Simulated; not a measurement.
# C9H15Ga: one molecule under many settings

Aim: run C9H15Ga under a spread of inputs, and see what each costs and gives.

Program: an electronic-structure code, Gaussian basis. Level of theory: the settings change from run to run. These are calculated values, not measurements.

### Step 1. The relaxed structure

An earlier PBE0-D4 in a triple-zeta def2 set relaxation fixed the geometry.

SMILES `C=C[CH2][Ga]([CH2]C=C)[CH2]C=C`, 25 atoms, charge 0, spin multiplicity 1.

Atoms are counted from 1 here; the program's logs count them from 0.

Bond lengths: C1–C2 1.332 Å, C1–H11 1.083 Å, C1–H12 1.086 Å, C2–C3 1.483 Å, C2–H13 1.090 Å, C3–Ga4 1.994 Å, C3–H14 1.092 Å, C3–H15 1.092 Å, Ga4–C5 1.995 Å, Ga4–C8 1.998 Å, C5–C6 1.481 Å, C5–H16 1.086 Å, C5–H17 1.089 Å, C6–C7 1.342 Å, C6–H18 1.089 Å, C7–H19 1.087 Å, C7–H20 1.083 Å, C8–C9 1.478 Å and more. Angles: C2–C1–H11 121.4°, C2–C1–H12 121.5°, H11–C1–H12 117.1°, C1–C2–C3 126.2°, C1–C2–H13 117.9°, C3–C2–H13 115.8°, C2–C3–Ga4 104.7°, C2–C3–H14 111.9°, C2–C3–H15 111.9°, Ga4–C3–H14 108.7°, Ga4–C3–H15 110.4°, H14–C3–H15 109.1°, C3–Ga4–C5 120.0°, C3–Ga4–C8 120.9°, C5–Ga4–C8 119.1°, Ga4–C5–C6 89.2°, Ga4–C5–H16 117.3°, Ga4–C5–H17 109.8° and more.

### Step 2. PBE/6-31G*

This run has coordinates scaled by 1.12, a point charge of 2.00 e beside it, D3(BJ) dispersion, the search for lower states set to light.

Contents of in.yaml:

```yaml
crystal:
  periodic: [false, false, false]
  atoms:
    - {symbol: C, position_ang: [0.846564, -4.189159, 0.905473]}
    - {symbol: C, position_ang: [1.287224, -3.192853, -0.113887]}
    - {symbol: C, position_ang: [0.298453, -2.306560, -1.111562]}
    - {symbol: Ga, position_ang: [-0.018415, -0.377581, -0.030658]}
    - {symbol: C, position_ang: [-2.048151, 0.151628, 0.740732]}
    - {symbol: C, position_ang: [-2.493947, 0.582816, -0.797755]}
    - {symbol: C, position_ang: [-1.992412, 1.791602, -1.536859]}
    - {symbol: C, position_ang: [1.668397, 1.060928, 0.270733]}
    - {symbol: C, position_ang: [1.255099, 2.389543, 1.167242]}
    - {symbol: C, position_ang: [1.093485, 3.779720, 0.656309]}
    - {symbol: H, position_ang: [1.645034, -4.755493, 1.621970]}
    - {symbol: H, position_ang: [-0.326079, -4.481204, 1.044398]}
    - {symbol: H, position_ang: [2.480858, -2.952893, -0.197856]}
    - {symbol: H, position_ang: [-0.786412, -2.846676, -1.276525]}
    - {symbol: H, position_ang: [0.814573, -2.104833, -2.201436]}
    - {symbol: H, position_ang: [-2.717389, -0.747700, 1.213580]}
    - {symbol: H, position_ang: [-1.966353, 1.097028, 1.507522]}
    - {symbol: H, position_ang: [-3.166306, -0.225044, -1.416511]}
    - {symbol: H, position_ang: [-1.317807, 2.638771, -0.981104]}
    - {symbol: H, position_ang: [-2.293462, 1.985721, -2.695517]}
    - {symbol: H, position_ang: [2.535395, 0.398744, 0.833835]}
    - {symbol: H, position_ang: [2.105137, 1.372040, -0.830209]}
    - {symbol: H, position_ang: [1.036248, 2.186938, 2.350420]}
    - {symbol: H, position_ang: [0.757536, 4.687894, 1.387325]}
    - {symbol: H, position_ang: [1.302697, 4.056620, -0.509658]}
basis:
  gaussian: {orbitals: "6-31G*", point_charges: [{charge: 2.00, position_ang: [5.645, -0.797, 0.229]}]}
hamiltonian: {xc: {name: PBE}, dispersion: d3bj}
scf: {lower_state_search: light}
output: {forces: true}
```

Command:

```console
> dft run in.yaml --threads 4 --pin off --events-out ev --progress --plain --max-ram 46080MiB --backend cpu
```

The program printed:

```text
Functional definition: PBE
  name "PBE"
  cite "Perdew, Burke & Ernzerhof, Phys. Rev. Lett. 77, 3865 (1996) doi:10.1103/PhysRevLett.77.3865"
  parent pbe
  parameter kappa = 0.804
  parameter beta = 0.06672455060314922
  exchange = pbe_x(kappa = kappa, mu = beta*pi^2/3)
  correlation = pbe_c(beta = beta)
2539 factors; their error is unknown
mean field evaluation 1: about -61902.2698 eV, gradient 8.3e1 eV
mean field evaluation 2: about -61862.2442 eV, gradient 1.4e2 eV
mean field evaluation 4: about -61919.2703 eV, gradient 1.6e1 eV
mean field evaluation 8: about -61919.9243 eV, gradient 4.7e-1 eV
mean field evaluation 16: about -61919.7242 eV, gradient 2.1e-2 eV
mean field -61919.72415415 eV, -2275.5078919685 hartree, gradient 1.8e-5 eV, S^2 0.000000; 0 other end points of the search recorded, 0 dependent functions left out
the calculation of the forces begins
reference -61919.72420492 eV, -2275.5078938342 hartree; 50, 50 occupied and 150, 150 virtual orbitals, 2539 factors
Total energy: -61920.29866373 eV, -2275.5290048062 hartree
Atom 0 at     0.846564    -4.189159     0.905473 Å, force     0.807864     1.801841    -1.777529 eV/Å
Atom 1 at     1.287224    -3.192853    -0.113887 Å, force    -1.380330    -1.520460     1.567450 eV/Å
Atom 2 at     0.298453    -2.306560    -1.111562 Å, force     0.677558    -1.050281    -0.025582 eV/Å
Atom 3 at    -0.018415    -0.377581    -0.030658 Å, force    -0.950232    -0.053262     0.177453 eV/Å
Atom 4 at    -2.048151     0.151628     0.740732 Å, force    -0.427725     0.714131    -0.742395 eV/Å
Atom 5 at    -2.493947     0.582816    -0.797755 Å, force     1.108539     1.552027    -1.183481 eV/Å
Atom 6 at    -1.992412     1.791602    -1.536859 Å, force    -0.694554    -1.984472     1.344125 eV/Å
Atom 7 at     1.668397     1.060928     0.270733 Å, force     0.635040     1.137553    -0.038735 eV/Å
Atom 8 at     1.255099     2.389543     1.167242 Å, force    -0.143656     2.187579    -0.714474 eV/Å
Atom 9 at     1.093485     3.779720     0.656309 Å, force     0.426459    -2.591860     0.691812 eV/Å
Atom 10 at     1.645034    -4.755493     1.621970 Å, force    -1.927370     1.385616    -1.768405 eV/Å
Atom 11 at    -0.326079    -4.481204     1.044398 Å, force     2.917820     0.774732    -0.439922 eV/Å
Atom 12 at     2.480858    -2.952893    -0.197856 Å, force    -2.463415    -0.502574     0.178718 eV/Å
Atom 13 at    -0.786412    -2.846676    -1.276525 Å, force     2.580373     1.250882     0.500947 eV/Å
Atom 14 at     0.814573    -2.104833    -2.201436 Å, force    -1.123892    -0.561486     2.499832 eV/Å
Atom 15 at    -2.717389    -0.747700     1.213580 Å, force     1.613757     2.088036    -1.239207 eV/Å
Atom 16 at    -1.966353     1.097028     1.507522 Å, force    -0.206902    -2.160485    -1.874288 eV/Å
Atom 17 at    -3.166306    -0.225044    -1.416511 Å, force     1.626419     1.945923     1.502057 eV/Å
Atom 18 at    -1.317807     2.638771    -0.981104 Å, force    -1.661922    -2.065283    -1.247183 eV/Å
Atom 19 at    -2.293462     1.985721    -2.695517 Å, force     0.667013    -0.533841     2.872338 eV/Å
Atom 20 at     2.535395     0.398744     0.833835 Å, force    -1.385818     1.266572    -0.935865 eV/Å
Atom 21 at     2.105137     1.372040    -0.830209 Å, force    -0.967268    -0.528408     2.431207 eV/Å
Atom 22 at     1.036248     2.186938     2.350420 Å, force     0.482710     0.413465    -2.898646 eV/Å
Atom 23 at     0.757536     4.687894     1.387325 Å, force     0.776840    -2.330829    -1.744332 eV/Å
Atom 24 at     1.302697     4.056620    -0.509658 Å, force    -0.519566    -0.724297     2.822323 eV/Å
Dipole moment:    -1.207137     0.223851    -0.106253 e Å
```

Run time: 3.4 s. Hardware: 4 threads of AMD EPYC 7R13, shared host; peak memory 0.41 GiB.

Largest force 3.051 eV/Å, dipole 5.92 D.

### Step 3. SVWN5/def2-TZVPD

This run has unrestricted orbitals, relativity set to none.

Contents of in.yaml:

```yaml
crystal:
  periodic: [false, false, false]
  atoms:
    - {symbol: C, position_ang: [0.755861, -3.740320, 0.808458]}
    - {symbol: C, position_ang: [1.149307, -2.850762, -0.101685]}
    - {symbol: C, position_ang: [0.266476, -2.059428, -0.992466]}
    - {symbol: Ga, position_ang: [-0.016442, -0.337126, -0.027373]}
    - {symbol: C, position_ang: [-1.828706, 0.135382, 0.661368]}
    - {symbol: C, position_ang: [-2.226739, 0.520372, -0.712282]}
    - {symbol: C, position_ang: [-1.778939, 1.599645, -1.372195]}
    - {symbol: C, position_ang: [1.489640, 0.947257, 0.241725]}
    - {symbol: C, position_ang: [1.120624, 2.133521, 1.042181]}
    - {symbol: C, position_ang: [0.976326, 3.374750, 0.585990]}
    - {symbol: H, position_ang: [1.468780, -4.245976, 1.448187]}
    - {symbol: H, position_ang: [-0.291142, -4.001075, 0.932498]}
    - {symbol: H, position_ang: [2.215051, -2.636511, -0.176657]}
    - {symbol: H, position_ang: [-0.702154, -2.541675, -1.139754]}
    - {symbol: H, position_ang: [0.727298, -1.879315, -1.965568]}
    - {symbol: H, position_ang: [-2.426240, -0.667589, 1.083554]}
    - {symbol: H, position_ang: [-1.755673, 0.979490, 1.346002]}
    - {symbol: H, position_ang: [-2.827058, -0.200932, -1.264742]}
    - {symbol: H, position_ang: [-1.176613, 2.356045, -0.875986]}
    - {symbol: H, position_ang: [-2.047734, 1.772965, -2.406712]}
    - {symbol: H, position_ang: [2.263746, 0.356021, 0.744496]}
    - {symbol: H, position_ang: [1.879587, 1.225035, -0.741258]}
    - {symbol: H, position_ang: [0.925221, 1.952623, 2.098590]}
    - {symbol: H, position_ang: [0.676371, 4.185620, 1.238683]}
    - {symbol: H, position_ang: [1.163122, 3.621982, -0.455052]}
basis:
  gaussian: {orbitals: def2-TZVPD}
magnetization: {spin_polarized: true, initial_magnetization: 0}
hamiltonian: {xc: {name: SVWN5}, pseudopotentials: {relativity: none}}
output: {forces: true}
```

Command:

```console
> dft run in.yaml --threads 4 --pin off --events-out ev --progress --plain --max-ram 46080MiB --backend cuda --devices 0, --max-vram 37GiB
```

The program printed:

```text
Functional definition: SVWN5
  name "SVWN5"
  cite "Dirac, Proc. Camb. Phil. Soc. 26, 376 (1930) doi:10.1017/S0305004100016108"
  cite "Slater, Phys. Rev. 81, 385 (1951) doi:10.1103/PhysRev.81.385"
  cite "Vosko, Wilk & Nusair, Can. J. Phys. 58, 1200 (1980) doi:10.1139/p80-159"
  exchange = slater_x
  correlation = vwn5_c
2707 factors; their error is unknown
mean field evaluation 1: about -61742.5364 eV, gradient 9.8e1 eV
mean field evaluation 2: about -61653.2294 eV, gradient 1.6e2 eV
mean field evaluation 4: about -61784.6228 eV, gradient 1.6e1 eV
mean field evaluation 8: about -61785.7802 eV, gradient 1.6e-1 eV
mean field evaluation 16: about -61785.6645 eV, gradient 5.6e-3 eV
mean field -61785.66446768 eV, -2270.5812893598 hartree, gradient 6.7e-5 eV, S^2 0.000000; 0 other end points of the search recorded, 0 dependent functions left out
the calculation of the forces begins
reference -61785.66454240 eV, -2270.5812921056 hartree; 50, 50 occupied and 472, 472 virtual orbitals, 2707 factors
Total energy: -61785.66454240 eV, -2270.5812921056 hartree
Atom 0 at     0.755861    -3.740320     0.808458 Å, force     0.062321     0.167197    -0.167824 eV/Å
Atom 1 at     1.149307    -2.850762    -0.101685 Å, force    -0.487129     0.256034    -0.178853 eV/Å
Atom 2 at     0.266476    -2.059428    -0.992466 Å, force     0.304827     0.028115     0.551783 eV/Å
Atom 3 at    -0.016442    -0.337126    -0.027373 Å, force    -0.072342     0.023107    -0.052153 eV/Å
Atom 4 at    -1.828706     0.135382     0.661368 Å, force     0.158874     0.059654    -0.680682 eV/Å
Atom 5 at    -2.226739     0.520372    -0.712282 Å, force     0.403086    -0.021408     0.502980 eV/Å
Atom 6 at    -1.778939     1.599645    -1.372195 Å, force    -0.057510    -0.243330     0.118083 eV/Å
Atom 7 at     1.489640     0.947257     0.241725 Å, force    -0.519065     0.275398     0.290797 eV/Å
Atom 8 at     1.120624     2.133521     1.042181 Å, force     0.075864    -0.340262    -0.461437 eV/Å
Atom 9 at     0.976326     3.374750     0.585990 Å, force    -0.011235    -0.230256     0.058187 eV/Å
Atom 10 at     1.468780    -4.245976     1.448187 Å, force     0.229941    -0.158035     0.189754 eV/Å
Atom 11 at    -0.291142    -4.001075     0.932498 Å, force    -0.344467    -0.063997     0.022767 eV/Å
Atom 12 at     2.215051    -2.636511    -0.176657 Å, force     0.337995     0.078356    -0.031898 eV/Å
Atom 13 at    -0.702154    -2.541675    -1.139754 Å, force    -0.304528    -0.113754    -0.005054 eV/Å
Atom 14 at     0.727298    -1.879315    -1.965568 Å, force     0.124891     0.101410    -0.254328 eV/Å
Atom 15 at    -2.426240    -0.667589     1.083554 Å, force    -0.130157    -0.261618     0.127535 eV/Å
Atom 16 at    -1.755673     0.979490     1.346002 Å, force     0.091367     0.266381     0.202404 eV/Å
Atom 17 at    -2.827058    -0.200932    -1.264742 Å, force    -0.192671    -0.239470    -0.163781 eV/Å
Atom 18 at    -1.176613     2.356045    -0.875986 Å, force     0.266251     0.272904     0.227093 eV/Å
Atom 19 at    -2.047734     1.772965    -2.406712 Å, force    -0.090346     0.053059    -0.325848 eV/Å
Atom 20 at     2.263746     0.356021     0.744496 Å, force     0.165574    -0.219094     0.134197 eV/Å
Atom 21 at     1.879587     1.225035    -0.741258 Å, force     0.076732     0.077705    -0.302592 eV/Å
Atom 22 at     0.925221     1.952623     2.098590 Å, force    -0.063536    -0.071845     0.337562 eV/Å
Atom 23 at     0.676371     4.185620     1.238683 Å, force    -0.086902     0.250463     0.212678 eV/Å
Atom 24 at     1.163122     3.621982    -0.455052 Å, force     0.062165     0.053286    -0.351368 eV/Å
Dipole moment:    -0.049883    -0.059651    -0.069014 e Å
```

Run time: 5.5 s. Hardware: 1 × H100 (card shared with other runs) with 4 threads of AMD EPYC 7R13, shared host; peak host memory 1.2 GiB.

Largest force 0.702 eV/Å, dipole 0.50 D, ⟨S²⟩ 0.000.

### Step 4. SVWN5/def2-mTZVPP

This run has coordinates scaled by 1.25, the search for lower states set to light.

Contents of in.yaml:

```yaml
crystal:
  periodic: [false, false, false]
  atoms:
    - {symbol: C, position_ang: [0.944826, -4.675401, 1.010572]}
    - {symbol: C, position_ang: [1.436634, -3.563452, -0.127106]}
    - {symbol: C, position_ang: [0.333095, -2.574286, -1.240583]}
    - {symbol: Ga, position_ang: [-0.020553, -0.421408, -0.034216]}
    - {symbol: C, position_ang: [-2.285883, 0.169228, 0.826710]}
    - {symbol: C, position_ang: [-2.783423, 0.650465, -0.890352]}
    - {symbol: C, position_ang: [-2.223674, 1.999556, -1.715244]}
    - {symbol: C, position_ang: [1.862050, 1.184072, 0.302157]}
    - {symbol: C, position_ang: [1.400780, 2.666901, 1.302726]}
    - {symbol: C, position_ang: [1.220407, 4.218437, 0.732487]}
    - {symbol: H, position_ang: [1.835976, -5.307470, 1.810234]}
    - {symbol: H, position_ang: [-0.363927, -5.001343, 1.165622]}
    - {symbol: H, position_ang: [2.768814, -3.295639, -0.220821]}
    - {symbol: H, position_ang: [-0.877692, -3.177093, -1.424693]}
    - {symbol: H, position_ang: [0.909122, -2.349144, -2.456960]}
    - {symbol: H, position_ang: [-3.032801, -0.834486, 1.354442]}
    - {symbol: H, position_ang: [-2.194591, 1.224362, 1.682502]}
    - {symbol: H, position_ang: [-3.533823, -0.251165, -1.580928]}
    - {symbol: H, position_ang: [-1.470766, 2.945056, -1.094983]}
    - {symbol: H, position_ang: [-2.559667, 2.216207, -3.008389]}
    - {symbol: H, position_ang: [2.829682, 0.445026, 0.930620]}
    - {symbol: H, position_ang: [2.349483, 1.531294, -0.926573]}
    - {symbol: H, position_ang: [1.156527, 2.440779, 2.623237]}
    - {symbol: H, position_ang: [0.845464, 5.232025, 1.548353]}
    - {symbol: H, position_ang: [1.453903, 4.527478, -0.568815]}
basis:
  gaussian: {orbitals: def2-mTZVPP}
hamiltonian: {xc: {name: SVWN5}}
scf: {lower_state_search: light}
output: {forces: true}
```

Same command.

The program printed:

```text
Functional definition: SVWN5
  name "SVWN5"
  cite "Dirac, Proc. Camb. Phil. Soc. 26, 376 (1930) doi:10.1017/S0305004100016108"
  cite "Slater, Phys. Rev. 81, 385 (1951) doi:10.1103/PhysRev.81.385"
  cite "Vosko, Wilk & Nusair, Can. J. Phys. 58, 1200 (1980) doi:10.1139/p80-159"
  exchange = slater_x
  correlation = vwn5_c
2901 factors; their error is unknown
mean field evaluation 1: about -61734.4491 eV, gradient 1.0e2 eV
mean field evaluation 2: about -61624.2714 eV, gradient 2.1e2 eV
mean field evaluation 4: about -61757.4492 eV, gradient 3.7e1 eV
mean field evaluation 8: about -61761.5324 eV, gradient 2.9e0 eV
mean field evaluation 16: about -61761.5026 eV, gradient 4.3e-2 eV
mean field -61761.50264714 eV, -2269.6933588322 hartree, gradient 6.0e-6 eV, S^2 0.000000; 0 other end points of the search recorded, 0 dependent functions left out
the calculation of the forces begins
reference -61761.50270575 eV, -2269.6933609862 hartree; 50, 50 occupied and 232, 232 virtual orbitals, 2901 factors
Total energy: -61761.50270575 eV, -2269.6933609862 hartree
Atom 0 at     0.944826    -4.675401     1.010572 Å, force     0.815170     2.314221    -2.415253 eV/Å
Atom 1 at     1.436634    -3.563452    -0.127106 Å, force    -0.882782    -2.025389     2.193240 eV/Å
Atom 2 at     0.333095    -2.574286    -1.240583 Å, force     0.384931    -1.774059    -0.305084 eV/Å
Atom 3 at    -0.020553    -0.421408    -0.034216 Å, force    -0.284193     0.105863     0.077043 eV/Å
Atom 4 at    -2.285883     0.169228     0.826710 Å, force    -0.930397     0.943396    -0.788451 eV/Å
Atom 5 at    -2.783423     0.650465    -0.890352 Å, force     1.327992     2.239857    -1.628281 eV/Å
Atom 6 at    -2.223674     1.999556    -1.715244 Å, force    -1.087654    -2.600612     1.813009 eV/Å
Atom 7 at     1.862050     1.184072     0.302157 Å, force     1.602705     1.284899     0.220220 eV/Å
Atom 8 at     1.400780     2.666901     1.302726 Å, force    -0.391634     2.848380    -1.078308 eV/Å
Atom 9 at     1.220407     4.218437     0.732487 Å, force     0.382733    -3.273056     0.953620 eV/Å
Atom 10 at     1.835976    -5.307470     1.810234 Å, force    -2.793259     2.166086    -2.713782 eV/Å
Atom 11 at    -0.363927    -5.001343     1.165622 Å, force     4.263247     1.171463    -0.619871 eV/Å
Atom 12 at     2.768814    -3.295639    -0.220821 Å, force    -4.294075    -0.855237     0.343611 eV/Å
Atom 13 at    -0.877692    -3.177093    -1.424693 Å, force     3.805032     1.795896     0.701440 eV/Å
Atom 14 at     0.909122    -2.349144    -2.456960 Å, force    -1.629752    -0.774958     3.872958 eV/Å
Atom 15 at    -3.032801    -0.834486     1.354442 Å, force     2.288069     3.156757    -1.872346 eV/Å
Atom 16 at    -2.194591     1.224362     1.682502 Å, force    -0.315432    -3.216452    -2.836024 eV/Å
Atom 17 at    -3.533823    -0.251165    -1.580928 Å, force     2.458232     2.898594     2.167195 eV/Å
Atom 18 at    -1.470766     2.945056    -1.094983 Å, force    -2.403441    -3.148181    -1.832282 eV/Å
Atom 19 at    -2.559667     2.216207    -3.008389 Å, force     1.000548    -0.869546     4.253328 eV/Å
Atom 20 at     2.829682     0.445026     0.930620 Å, force    -3.003960     2.385037    -1.771230 eV/Å
Atom 21 at     2.349483     1.531294    -0.926573 Å, force    -1.572314    -0.910681     3.837047 eV/Å
Atom 22 at     1.156527     2.440779     2.623237 Å, force     0.758345     0.747069    -4.270724 eV/Å
Atom 23 at     0.845464     5.232025     1.548353 Å, force     1.233921    -3.445508    -2.538987 eV/Å
Atom 24 at     1.453903     4.527478    -0.568815 Å, force    -0.732030    -1.163841     4.237910 eV/Å
Dipole moment:    -0.009832    -0.053985    -0.025905 e Å
```

Wall time 2.3 s (1 × H100 (card shared with other runs) with 4 threads of AMD EPYC 7R13, shared host); peak host memory 0.92 GiB.

Largest force 4.465 eV/Å, dipole 0.29 D.

### Step 5. PBEsol/x2c-TZVPPall

Options: atoms shaken by 0.15 Å, finite nuclei, D3(BJ) dispersion, the search for lower states set to light.

Contents of in.yaml:

```yaml
crystal:
  periodic: [false, false, false]
  atoms:
    - {symbol: C, position_ang: [0.696834, -3.899800, 0.907835]}
    - {symbol: C, position_ang: [1.209394, -2.710727, -0.370565]}
    - {symbol: C, position_ang: [0.178410, -1.918571, -1.096209]}
    - {symbol: Ga, position_ang: [-0.165344, -0.452333, -0.211857]}
    - {symbol: C, position_ang: [-1.574203, 0.129717, 0.625478]}
    - {symbol: C, position_ang: [-2.324734, 0.594197, -0.745900]}
    - {symbol: C, position_ang: [-2.040633, 1.683275, -1.384357]}
    - {symbol: C, position_ang: [1.366586, 1.167178, 0.180488]}
    - {symbol: C, position_ang: [0.936250, 2.108580, 0.797848]}
    - {symbol: C, position_ang: [0.918579, 3.310219, 0.719071]}
    - {symbol: H, position_ang: [1.441820, -4.249818, 1.687307]}
    - {symbol: H, position_ang: [-0.516793, -4.057274, 1.200507]}
    - {symbol: H, position_ang: [2.269732, -2.714544, -0.091758]}
    - {symbol: H, position_ang: [-0.518765, -2.464279, -1.053784]}
    - {symbol: H, position_ang: [0.643376, -1.989970, -1.874732]}
    - {symbol: H, position_ang: [-2.412150, -0.993431, 0.997206]}
    - {symbol: H, position_ang: [-1.696200, 1.060749, 1.553667]}
    - {symbol: H, position_ang: [-2.939069, -0.205452, -1.333068]}
    - {symbol: H, position_ang: [-1.205965, 2.432405, -0.988178]}
    - {symbol: H, position_ang: [-2.166494, 1.820851, -2.410297]}
    - {symbol: H, position_ang: [1.893724, 0.430600, 0.800719]}
    - {symbol: H, position_ang: [1.966691, 1.261548, -0.658256]}
    - {symbol: H, position_ang: [0.869422, 1.901876, 2.024756]}
    - {symbol: H, position_ang: [0.714472, 4.331139, 1.155672]}
    - {symbol: H, position_ang: [1.355028, 3.705310, -0.365230]}
basis:
  gaussian: {orbitals: x2c-TZVPPall, nuclear_model: gaussian}
hamiltonian: {xc: {name: PBEsol}, dispersion: d3bj}
scf: {lower_state_search: light}
```

The command is unchanged.

The program printed:

```text
Functional definition: PBEsol
  name "PBEsol"
  cite "Perdew et al., Phys. Rev. Lett. 100, 136406 (2008) doi:10.1103/PhysRevLett.100.136406"
  cite "Perdew, Burke & Ernzerhof, Phys. Rev. Lett. 77, 3865 (1996) doi:10.1103/PhysRevLett.77.3865"
  parent pbesol
  exchange = pbesol_x
  correlation = pbesol_c
2867 factors; their error is unknown
mean field evaluation 1: about -62313.2319 eV, gradient 1.5e2 eV
mean field evaluation 2: about -62027.1414 eV, gradient 3.0e2 eV
mean field evaluation 4: about -62358.8613 eV, gradient 3.2e1 eV
mean field evaluation 8: about -62361.4928 eV, gradient 5.3e0 eV
mean field evaluation 16: about -62361.4979 eV, gradient 1.6e-1 eV
mean field -62361.49796343 eV, -2291.7427800145 hartree, gradient 7.6e-5 eV, S^2 0.000000; 0 other end points of the search recorded, 0 dependent functions left out
reference -62361.49802873 eV, -2291.7427824144 hartree; 50, 50 occupied and 487, 487 virtual orbitals, 2867 factors
Total energy: -62361.81657012 eV, -2291.7544885944 hartree
Relativity: scalar
```

Run time: 2.8 s. Hardware: 1 × H100 (card shared with other runs) with 4 threads of AMD EPYC 7R13, shared host; peak host memory 1.1 GiB.

[end of part 1 of 2]
